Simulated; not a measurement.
# GeF+ (singlet): PBE, revPBE over a scan of the distance Ge1–F2, cc-pVDZ

Aim: run GeF+ (singlet) with these functionals over a scan of the distance Ge1–F2, and hold them against the top wave-function level at the same points.

Method: cc-pVDZ, all electrons in the functionals; program: unnamed code, Gaussian basis.

Plan: PBE, revPBE, at 1.334 Å; 1.479 Å; 1.676 Å; 1.881 Å; 2.000 Å; 2.304 Å; 2.726 Å; 3.135 Å; 3.614 Å; 4.626 Å; 5.631 Å.

41 further runs of the same task are left out: 18 for a known fault of the program, 20 that didn't finish, 3 set aside as unsound or not needed.

### 1 What is computed

The geometry derives from a PBE0/def2-TZVP stationary point (not a proven minimum). One bond is set to the value named and the two fragments are kept rigid. No spin-orbit coupling is included. The filled d shell of Ge may be among the frozen orbitals whatever the setting's name suggests; the logs give the count.

2 atoms, charge 1, spin multiplicity 1.

Atoms are counted from 1 here; the program's logs count them from 0.

Bond lengths: Ge1–F2 1.676 Å.

No dispersion term is added.

The geometry shown and the zero of energy belong to the point 1.676 Å. The yardstick, RCCSDTQ, and other wave-function levels (R restricted, U unrestricted, valence and pair active spaces) come from earlier runs.

### 2 PBE, 1.334 Å

Contents of in.yaml:

```yaml
crystal:
  periodic: [false, false, false]
  atoms:
    - {symbol: Ge, position_ang: [0.000000, 0.000000, 0.000000]}
    - {symbol: F, position_ang: [0.000000, 0.000000, 1.334000]}
basis:
  gaussian: {orbitals: cc-pVDZ}
total_charge: 1
hamiltonian: {xc: {name: PBE}}
output: {orbitals: {seedname: orbitals}}
```

Run with:

```console
$ dft run in.yaml --threads 1 --pin off --events-out ev --progress --plain --max-ram 2393MiB
```

Log:

```text
Functional definition: PBE
  name "PBE"
  cite "Perdew, Burke & Ernzerhof, Phys. Rev. Lett. 77, 3865 (1996) doi:10.1103/PhysRevLett.77.3865"
  parent pbe
  parameter kappa = 0.804
  parameter beta = 0.06672455060314922
  exchange = pbe_x(kappa = kappa, mu = beta*pi^2/3)
  correlation = pbe_c(beta = beta)
463 factors; integrals over basis functions are off by at most 5.3e-4 eV
mean field evaluation 1: about -59194.0906 eV, gradient 1.0e2 eV
mean field evaluation 2: about -59050.7684 eV, gradient 2.5e2 eV
mean field evaluation 4: about -59210.0807 eV, gradient 4.5e0 eV
mean field evaluation 8: about -59210.1402 eV, gradient 6.3e-2 eV
mean field -59210.14017774 eV, -2175.9325174573 hartree, gradient 1.3e-6 eV, S^2 0.000000; 0 other end points of the search recorded, 0 dependent functions left out
reference -59210.14020022 eV, -2175.9325182838 hartree; 20, 20 occupied and 21, 21 virtual orbitals, 463 factors
Total energy: -59210.14020022 eV, -2175.9325182838 hartree
```

Run time: 0.78 s. Hardware: 1 thread of Intel Xeon Platinum 8259CL at 2.50GHz, shared host.

### 3 PBE, 1.479 Å

Edit in.yaml of step 2 so:

```diff
@@ -4,3 +4,3 @@
     - {symbol: Ge, position_ang: [0.000000, 0.000000, 0.000000]}
-    - {symbol: F, position_ang: [0.000000, 0.000000, 1.334000]}
+    - {symbol: F, position_ang: [0.000000, 0.000000, 1.479000]}
 basis:
```

The command is unchanged.

Log:

```text
Functional definition: PBE
  name "PBE"
  cite "Perdew, Burke & Ernzerhof, Phys. Rev. Lett. 77, 3865 (1996) doi:10.1103/PhysRevLett.77.3865"
  parent pbe
  parameter kappa = 0.804
  parameter beta = 0.06672455060314922
  exchange = pbe_x(kappa = kappa, mu = beta*pi^2/3)
  correlation = pbe_c(beta = beta)
463 factors; integrals over basis functions are off by at most 7.2e-4 eV
mean field evaluation 1: about -59197.2411 eV, gradient 1.0e2 eV
mean field evaluation 2: about -58999.2724 eV, gradient 2.6e2 eV
mean field evaluation 4: about -59213.7919 eV, gradient 5.7e0 eV
mean field evaluation 8: about -59213.8917 eV, gradient 1.2e-1 eV
mean field -59213.89171816 eV, -2176.0703840249 hartree, gradient 5.3e-6 eV, S^2 0.000000; 0 other end points of the search recorded, 0 dependent functions left out
reference -59213.89174088 eV, -2176.0703848598 hartree; 20, 20 occupied and 21, 21 virtual orbitals, 463 factors
Total energy: -59213.89174088 eV, -2176.0703848598 hartree
```

It took 0.75 s on 1 thread of Intel Xeon Platinum 8259CL at 2.50GHz, shared host.

### 4 PBE, 1.676 Å

Edit in.yaml of step 3 so:

```diff
@@ -4,3 +4,3 @@
     - {symbol: Ge, position_ang: [0.000000, 0.000000, 0.000000]}
-    - {symbol: F, position_ang: [0.000000, 0.000000, 1.479000]}
+    - {symbol: F, position_ang: [0.000000, 0.000000, 1.676300]}
 basis:
```

Same command.

Log:

```text
Functional definition: PBE
  name "PBE"
  cite "Perdew, Burke & Ernzerhof, Phys. Rev. Lett. 77, 3865 (1996) doi:10.1103/PhysRevLett.77.3865"
  parent pbe
  parameter kappa = 0.804
  parameter beta = 0.06672455060314922
  exchange = pbe_x(kappa = kappa, mu = beta*pi^2/3)
  correlation = pbe_c(beta = beta)
460 factors; integrals over basis functions are off by at most 9.0e-4 eV
mean field evaluation 1: about -59197.0182 eV, gradient 1.0e2 eV
mean field evaluation 2: about -58941.2369 eV, gradient 2.4e2 eV
mean field evaluation 4: about -59215.1304 eV, gradient 9.3e0 eV
mean field evaluation 8: about -59215.4146 eV, gradient 5.0e-1 eV
mean field evaluation 16: about -59215.4127 eV, gradient 6.3e-5 eV
mean field -59215.41267998 eV, -2176.1262783411 hartree, gradient 6.3e-5 eV, S^2 0.000000; 0 other end points of the search recorded, 0 dependent functions left out
reference -59215.41270274 eV, -2176.1262791773 hartree; 20, 20 occupied and 21, 21 virtual orbitals, 460 factors
Total energy: -59215.41270274 eV, -2176.1262791773 hartree
```

Run time: 0.75 s. Hardware: 1 thread of Intel Xeon Platinum 8259CL at 2.50GHz, shared host.

### 5 PBE, 1.881 Å

Edit in.yaml of step 4 so:

```diff
@@ -4,3 +4,3 @@
     - {symbol: Ge, position_ang: [0.000000, 0.000000, 0.000000]}
-    - {symbol: F, position_ang: [0.000000, 0.000000, 1.676300]}
+    - {symbol: F, position_ang: [0.000000, 0.000000, 1.881000]}
 basis:
```

Same command.

Log:

```text
Functional definition: PBE
  name "PBE"
  cite "Perdew, Burke & Ernzerhof, Phys. Rev. Lett. 77, 3865 (1996) doi:10.1103/PhysRevLett.77.3865"
  parent pbe
  parameter kappa = 0.804
  parameter beta = 0.06672455060314922
  exchange = pbe_x(kappa = kappa, mu = beta*pi^2/3)
  correlation = pbe_c(beta = beta)
458 factors; integrals over basis functions are off by at most 8.9e-4 eV
mean field evaluation 1: about -59194.8234 eV, gradient 1.0e2 eV
mean field evaluation 2: about -58909.8397 eV, gradient 2.2e2 eV
mean field evaluation 4: about -59213.1322 eV, gradient 2.8e1 eV
mean field evaluation 8: about -59215.1630 eV, gradient 1.6e-1 eV
mean field evaluation 16: about -59215.1620 eV, gradient 4.2e-6 eV
mean field -59215.16204538 eV, -2176.1170676893 hartree, gradient 3.9e-6 eV, S^2 0.000000; 0 other end points of the search recorded, 0 dependent functions left out
reference -59215.16206806 eV, -2176.1170685229 hartree; 20, 20 occupied and 21, 21 virtual orbitals, 458 factors
Total energy: -59215.16206806 eV, -2176.1170685229 hartree
```

It took 0.75 s on 1 thread of Intel Xeon Platinum 8259CL at 2.50GHz, shared host.

From 1.676 Å: +0.251 eV.

### 6 PBE, 2.000 Å

Edit in.yaml of step 5 so:

```diff
@@ -4,3 +4,3 @@
     - {symbol: Ge, position_ang: [0.000000, 0.000000, 0.000000]}
-    - {symbol: F, position_ang: [0.000000, 0.000000, 1.881000]}
+    - {symbol: F, position_ang: [0.000000, 0.000000, 2.000000]}
 basis:
```

Launched as before.

Log:

```text
Functional definition: PBE
  name "PBE"
  cite "Perdew, Burke & Ernzerhof, Phys. Rev. Lett. 77, 3865 (1996) doi:10.1103/PhysRevLett.77.3865"
  parent pbe
  parameter kappa = 0.804
  parameter beta = 0.06672455060314922
  exchange = pbe_x(kappa = kappa, mu = beta*pi^2/3)
  correlation = pbe_c(beta = beta)
458 factors; integrals over basis functions are off by at most 8.5e-4 eV
mean field evaluation 1: about -59193.4447 eV, gradient 1.1e2 eV
mean field evaluation 2: about -58898.9111 eV, gradient 2.2e2 eV
mean field evaluation 4: about -59205.5561 eV, gradient 6.7e1 eV
mean field evaluation 8: about -59214.6824 eV, gradient 4.8e-1 eV
mean field evaluation 16: about -59214.6826 eV, gradient 5.7e-5 eV
mean field -59214.68261519 eV, -2176.0994489548 hartree, gradient 5.7e-5 eV, S^2 0.000000; 0 other end points of the search recorded, 0 dependent functions left out
reference -59214.68263784 eV, -2176.0994497871 hartree; 20, 20 occupied and 21, 21 virtual orbitals, 458 factors
Total energy: -59214.68263784 eV, -2176.0994497871 hartree
```

It took 1.1 s on 1 thread of Intel Xeon Platinum 8259CL at 2.50GHz, shared host.

From 1.676 Å: +0.730 eV.

### 7 PBE, 2.304 Å

Contents of in.yaml:

```yaml
crystal:
  periodic: [false, false, false]
  atoms:
    - {symbol: Ge, position_ang: [0.000000, 0.000000, 0.000000]}
    - {symbol: F, position_ang: [0.000000, 0.000000, 2.304000]}
basis:
  gaussian: {orbitals: cc-pVDZ}
total_charge: 1
magnetization: {spin_polarized: true, initial_magnetization: 0}
hamiltonian: {xc: {name: PBE}}
output: {orbitals: {seedname: orbitals}}
```

Launched as before.

Log:

```text
Functional definition: PBE
  name "PBE"
  cite "Perdew, Burke & Ernzerhof, Phys. Rev. Lett. 77, 3865 (1996) doi:10.1103/PhysRevLett.77.3865"
  parent pbe
  parameter kappa = 0.804
  parameter beta = 0.06672455060314922
  exchange = pbe_x(kappa = kappa, mu = beta*pi^2/3)
  correlation = pbe_c(beta = beta)
458 factors; integrals over basis functions are off by at most 1.0e-3 eV
mean field evaluation 1: about -59190.6167 eV, gradient 7.5e1 eV
mean field evaluation 2: about -58881.2254 eV, gradient 1.5e2 eV
mean field evaluation 4: about -59029.1011 eV, gradient 1.7e2 eV
mean field evaluation 8: about -59201.3023 eV, gradient 4.6e1 eV
mean field evaluation 16: about -59213.2015 eV, gradient 3.1e-4 eV
mean field -59213.20149993 eV, -2176.0450189728 hartree, gradient 9.9e-6 eV, S^2 0.000000; 1 other end points of the search recorded, 0 dependent functions left out
reference -59213.20152300 eV, -2176.0450198207 hartree; 20, 20 occupied and 21, 21 virtual orbitals, 458 factors
Total energy: -59213.20152300 eV, -2176.0450198207 hartree
```

Wall time 1.4 s (1 thread of Intel Xeon Platinum 8259CL at 2.50GHz, shared host).

From the report: ⟨S²⟩ of the determinant 0.000 (pure singlet: 0.00).

From 1.676 Å: +2.211 eV.

### 8 PBE, 2.726 Å

Edit in.yaml of step 7 so:

```diff
@@ -4,3 +4,3 @@
     - {symbol: Ge, position_ang: [0.000000, 0.000000, 0.000000]}
-    - {symbol: F, position_ang: [0.000000, 0.000000, 2.304000]}
+    - {symbol: F, position_ang: [0.000000, 0.000000, 2.726000]}
 basis:
```

Launched as before.

Log, cut to the lines that bear on the results:

```text
Functional definition: PBE
  name "PBE"
  cite "Perdew, Burke & Ernzerhof, Phys. Rev. Lett. 77, 3865 (1996) doi:10.1103/PhysRevLett.77.3865"
  parent pbe
[...]
460 factors; integrals over basis functions are off by at most 1.0e-3 eV
[...]
mean field -59211.43930732 eV, -2175.9802595891 hartree, gradient 9.6e-6 eV, S^2 0.104673; 13 other end points of the search recorded, 0 dependent functions left out
reference -59211.43933073 eV, -2175.9802604494 hartree; 20, 20 occupied and 21, 21 virtual orbitals, 460 factors
Total energy: -59211.43933073 eV, -2175.9802604494 hartree
```

Wall time 7 s (1 thread of Intel Xeon Platinum 8259CL at 2.50GHz, shared host).

From the report: ⟨S²⟩ of the determinant 0.105 (pure singlet: 0.00).

From 1.676 Å: +3.973 eV.

### 9 PBE, 3.135 Å

Edit in.yaml of step 8 so:

```diff
@@ -4,3 +4,3 @@
     - {symbol: Ge, position_ang: [0.000000, 0.000000, 0.000000]}
-    - {symbol: F, position_ang: [0.000000, 0.000000, 2.726000]}
+    - {symbol: F, position_ang: [0.000000, 0.000000, 3.135000]}
 basis:
```

Launched as before.

Log, cut to the lines that bear on the results:

```text
Functional definition: PBE
  name "PBE"
  cite "Perdew, Burke & Ernzerhof, Phys. Rev. Lett. 77, 3865 (1996) doi:10.1103/PhysRevLett.77.3865"
  parent pbe
[...]
459 factors; integrals over basis functions are off by at most 8.1e-4 eV
[...]
mean field -59210.40057180 eV, -2175.9420867627 hartree, gradient 1.9e-6 eV, S^2 0.486865; 11 other end points of the search recorded, 0 dependent functions left out
reference -59210.40059733 eV, -2175.9420877010 hartree; 20, 20 occupied and 21, 21 virtual orbitals, 459 factors
Total energy: -59210.40059733 eV, -2175.9420877010 hartree
```

Run time: 10 s. Hardware: 1 thread of Intel Xeon Platinum 8259CL at 2.50GHz, shared host.

From the report: ⟨S²⟩ of the determinant 0.487 (pure singlet: 0.00).

From 1.676 Å: +5.012 eV.

### 10 PBE, 3.614 Å

Edit in.yaml of step 9 so:

```diff
@@ -4,3 +4,3 @@
     - {symbol: Ge, position_ang: [0.000000, 0.000000, 0.000000]}
-    - {symbol: F, position_ang: [0.000000, 0.000000, 3.135000]}
+    - {symbol: F, position_ang: [0.000000, 0.000000, 3.614000]}
 basis:
```

Same command.

Log, cut to the lines that bear on the results:

```text
Functional definition: PBE
  name "PBE"
  cite "Perdew, Burke & Ernzerhof, Phys. Rev. Lett. 77, 3865 (1996) doi:10.1103/PhysRevLett.77.3865"
  parent pbe
[...]
459 factors; integrals over basis functions are off by at most 1.5e-4 eV
[...]
mean field -59209.79978428 eV, -2175.9200082285 hartree, gradient 2.5e-6 eV, S^2 0.798095; 22 other end points of the search recorded, 0 dependent functions left out
reference -59209.79980992 eV, -2175.9200091709 hartree; 20, 20 occupied and 21, 21 virtual orbitals, 459 factors
Total energy: -59209.79980992 eV, -2175.9200091709 hartree
```

Wall time 14 s (1 thread of Intel Xeon Platinum 8259CL at 2.50GHz, shared host).

From the report: ⟨S²⟩ of the determinant 0.798 (pure singlet: 0.00). The determinant is far from a pure spin state, so its energy mixes those of several spin states (harmless only where they are near-degenerate, as at dissociation).

From 1.676 Å: +5.613 eV.

### 11 PBE, 4.626 Å

Edit in.yaml of step 10 so:

```diff
@@ -4,3 +4,3 @@
     - {symbol: Ge, position_ang: [0.000000, 0.000000, 0.000000]}
-    - {symbol: F, position_ang: [0.000000, 0.000000, 3.614000]}
+    - {symbol: F, position_ang: [0.000000, 0.000000, 4.626000]}
 basis:
```

The command is unchanged.

Log, cut to the lines that bear on the results:

```text
Functional definition: PBE
  name "PBE"
  cite "Perdew, Burke & Ernzerhof, Phys. Rev. Lett. 77, 3865 (1996) doi:10.1103/PhysRevLett.77.3865"
  parent pbe
[...]
456 factors; integrals over basis functions are off by at most 2.8e-4 eV
[...]
mean field -59209.49897764 eV, -2175.9089537886 hartree, gradient 8.7e-6 eV, S^2 0.997998; 20 other end points of the search recorded, 0 dependent functions left out
reference -59209.49900375 eV, -2175.9089547478 hartree; 20, 20 occupied and 21, 21 virtual orbitals, 456 factors
Total energy: -59209.49900375 eV, -2175.9089547478 hartree
```

Wall time 16 s (1 thread of Intel Xeon Platinum 8259CL at 2.50GHz, shared host).

From the report: ⟨S²⟩ of the determinant 0.998 (pure singlet: 0.00). The determinant is far from a pure spin state, so its energy mixes those of several spin states (harmless only where they are near-degenerate, as at dissociation).

From 1.676 Å: +5.914 eV.

### 12 PBE, 5.631 Å

Edit in.yaml of step 11 so:

```diff
@@ -4,3 +4,3 @@
     - {symbol: Ge, position_ang: [0.000000, 0.000000, 0.000000]}
-    - {symbol: F, position_ang: [0.000000, 0.000000, 4.626000]}
+    - {symbol: F, position_ang: [0.000000, 0.000000, 5.631000]}
 basis:
```

Same command.

Log, cut to the lines that bear on the results:

```text
Functional definition: PBE
  name "PBE"
  cite "Perdew, Burke & Ernzerhof, Phys. Rev. Lett. 77, 3865 (1996) doi:10.1103/PhysRevLett.77.3865"
  parent pbe
[...]
456 factors; integrals over basis functions are off by at most 1.1e-4 eV
[...]
mean field -59209.47331765 eV, -2175.9080108012 hartree, gradient 1.7e-6 eV, S^2 1.003494; 21 other end points of the search recorded, 0 dependent functions left out
reference -59209.47334565 eV, -2175.9080118300 hartree; 20, 20 occupied and 21, 21 virtual orbitals, 456 factors
Total energy: -59209.47334565 eV, -2175.9080118300 hartree
```

It took 20 s on 1 thread of Intel Xeon Platinum 8259CL at 2.50GHz, shared host.

From the report: ⟨S²⟩ of the determinant 1.003 (pure singlet: 0.00). The determinant is far from a pure spin state, so its energy mixes those of several spin states (harmless only where they are near-degenerate, as at dissociation).

From 1.676 Å: +5.939 eV.

### 13 revPBE, 1.334 Å

Contents of in.yaml:

```yaml
crystal:
  periodic: [false, false, false]
  atoms:
    - {symbol: Ge, position_ang: [0.000000, 0.000000, 0.000000]}
    - {symbol: F, position_ang: [0.000000, 0.000000, 1.334000]}
basis:
  gaussian: {orbitals: cc-pVDZ}
total_charge: 1
hamiltonian: {xc: {name: revPBE}}
```

The command is unchanged.

Log:

```text
Functional definition: revPBE
  name "revPBE"
  cite "Zhang & Yang, Phys. Rev. Lett. 80, 890 (1998) doi:10.1103/PhysRevLett.80.890"
  cite "Perdew, Burke & Ernzerhof, Phys. Rev. Lett. 77, 3865 (1996) doi:10.1103/PhysRevLett.77.3865"
  parameter kappa = 1.245
  parameter beta = 0.06672455060314922
  exchange = pbe_x(kappa = kappa, mu = beta*pi^2/3)
  correlation = pbe_c(beta = beta)
463 factors; integrals over basis functions are off by at most 5.3e-4 eV
mean field evaluation 1: about -59200.0636 eV, gradient 1.0e2 eV
mean field evaluation 2: about -59057.7135 eV, gradient 2.5e2 eV
mean field evaluation 4: about -59215.8704 eV, gradient 4.4e0 eV
mean field evaluation 8: about -59215.9263 eV, gradient 6.2e-2 eV
mean field -59215.92630182 eV, -2176.1451535953 hartree, gradient 5.0e-5 eV, S^2 0.000000; 0 other end points of the search recorded, 0 dependent functions left out
reference -59215.92632971 eV, -2176.1451546205 hartree; 20, 20 occupied and 21, 21 virtual orbitals, 463 factors
Total energy: -59215.92632971 eV, -2176.1451546205 hartree
```

It took 0.78 s on 1 thread of Intel Xeon Platinum 8259CL at 2.50GHz, shared host.

### 14 revPBE, 1.479 Å

Contents of in.yaml:

```yaml
crystal:
  periodic: [false, false, false]
  atoms:
    - {symbol: Ge, position_ang: [0.000000, 0.000000, 0.000000]}
    - {symbol: F, position_ang: [0.000000, 0.000000, 1.479000]}
basis:
  gaussian: {orbitals: cc-pVDZ}
total_charge: 1
hamiltonian: {xc: {name: revPBE}}
```

Same command.

Log:

```text
Functional definition: revPBE
  name "revPBE"
  cite "Zhang & Yang, Phys. Rev. Lett. 80, 890 (1998) doi:10.1103/PhysRevLett.80.890"
  cite "Perdew, Burke & Ernzerhof, Phys. Rev. Lett. 77, 3865 (1996) doi:10.1103/PhysRevLett.77.3865"
  parameter kappa = 1.245
  parameter beta = 0.06672455060314922
  exchange = pbe_x(kappa = kappa, mu = beta*pi^2/3)
  correlation = pbe_c(beta = beta)
463 factors; integrals over basis functions are off by at most 7.2e-4 eV
mean field evaluation 1: about -59203.2573 eV, gradient 1.0e2 eV
mean field evaluation 2: about -59006.1618 eV, gradient 2.6e2 eV
mean field evaluation 4: about -59219.6389 eV, gradient 5.5e0 eV
mean field evaluation 8: about -59219.7316 eV, gradient 1.2e-1 eV
mean field -59219.73159505 eV, -2176.2849955423 hartree, gradient 4.1e-6 eV, S^2 0.000000; 0 other end points of the search recorded, 0 dependent functions left out
reference -59219.73162323 eV, -2176.2849965781 hartree; 20, 20 occupied and 21, 21 virtual orbitals, 463 factors
Total energy: -59219.73162323 eV, -2176.2849965781 hartree
```

It took 0.75 s on 1 thread of Intel Xeon Platinum 8259CL at 2.50GHz, shared host.

### 15 revPBE, 1.676 Å

Contents of in.yaml:

```yaml
crystal:
  periodic: [false, false, false]
  atoms:
    - {symbol: Ge, position_ang: [0.000000, 0.000000, 0.000000]}
    - {symbol: F, position_ang: [0.000000, 0.000000, 1.676300]}
basis:
  gaussian: {orbitals: cc-pVDZ}
total_charge: 1
hamiltonian: {xc: {name: revPBE}}
```

Same command.

Log:

```text
Functional definition: revPBE
  name "revPBE"
  cite "Zhang & Yang, Phys. Rev. Lett. 80, 890 (1998) doi:10.1103/PhysRevLett.80.890"
  cite "Perdew, Burke & Ernzerhof, Phys. Rev. Lett. 77, 3865 (1996) doi:10.1103/PhysRevLett.77.3865"
  parameter kappa = 1.245
  parameter beta = 0.06672455060314922
  exchange = pbe_x(kappa = kappa, mu = beta*pi^2/3)
  correlation = pbe_c(beta = beta)
460 factors; integrals over basis functions are off by at most 9.0e-4 eV
mean field evaluation 1: about -59203.0856 eV, gradient 1.0e2 eV
mean field evaluation 2: about -58948.1547 eV, gradient 2.4e2 eV
mean field evaluation 4: about -59221.0497 eV, gradient 8.9e0 eV
mean field evaluation 8: about -59221.3094 eV, gradient 4.7e-1 eV
mean field evaluation 16: about -59221.3075 eV, gradient 4.1e-5 eV
mean field -59221.30753764 eV, -2176.3429103644 hartree, gradient 4.1e-5 eV, S^2 0.000000; 0 other end points of the search recorded, 0 dependent functions left out
reference -59221.30756592 eV, -2176.3429114037 hartree; 20, 20 occupied and 21, 21 virtual orbitals, 460 factors
Total energy: -59221.30756592 eV, -2176.3429114037 hartree
```

Wall time 0.81 s (1 thread of Intel Xeon Platinum 8259CL at 2.50GHz, shared host).

### 16 revPBE, 1.881 Å

Contents of in.yaml:

```yaml
crystal:
  periodic: [false, false, false]
  atoms:
    - {symbol: Ge, position_ang: [0.000000, 0.000000, 0.000000]}
    - {symbol: F, position_ang: [0.000000, 0.000000, 1.881000]}
basis:
  gaussian: {orbitals: cc-pVDZ}
total_charge: 1
hamiltonian: {xc: {name: revPBE}}
```

Same command.

Log:

```text
Functional definition: revPBE
  name "revPBE"
  cite "Zhang & Yang, Phys. Rev. Lett. 80, 890 (1998) doi:10.1103/PhysRevLett.80.890"
  cite "Perdew, Burke & Ernzerhof, Phys. Rev. Lett. 77, 3865 (1996) doi:10.1103/PhysRevLett.77.3865"
  parameter kappa = 1.245
  parameter beta = 0.06672455060314922
  exchange = pbe_x(kappa = kappa, mu = beta*pi^2/3)
  correlation = pbe_c(beta = beta)
458 factors; integrals over basis functions are off by at most 8.9e-4 eV
mean field evaluation 1: about -59200.9338 eV, gradient 1.0e2 eV
mean field evaluation 2: about -58917.0158 eV, gradient 2.2e2 eV
mean field evaluation 4: about -59219.2868 eV, gradient 2.7e1 eV
mean field evaluation 8: about -59221.1009 eV, gradient 1.4e-1 eV
mean field evaluation 16: about -59221.0998 eV, gradient 4.4e-6 eV
mean field -59221.09983283 eV, -2176.3352773532 hartree, gradient 4.1e-6 eV, S^2 0.000000; 0 other end points of the search recorded, 0 dependent functions left out
reference -59221.09986105 eV, -2176.3352783905 hartree; 20, 20 occupied and 21, 21 virtual orbitals, 458 factors
Total energy: -59221.09986105 eV, -2176.3352783905 hartree
```

Wall time 0.75 s (1 thread of Intel Xeon Platinum 8259CL at 2.50GHz, shared host).

From 1.676 Å: +0.208 eV.

(Part 1 of 2 ends here.)
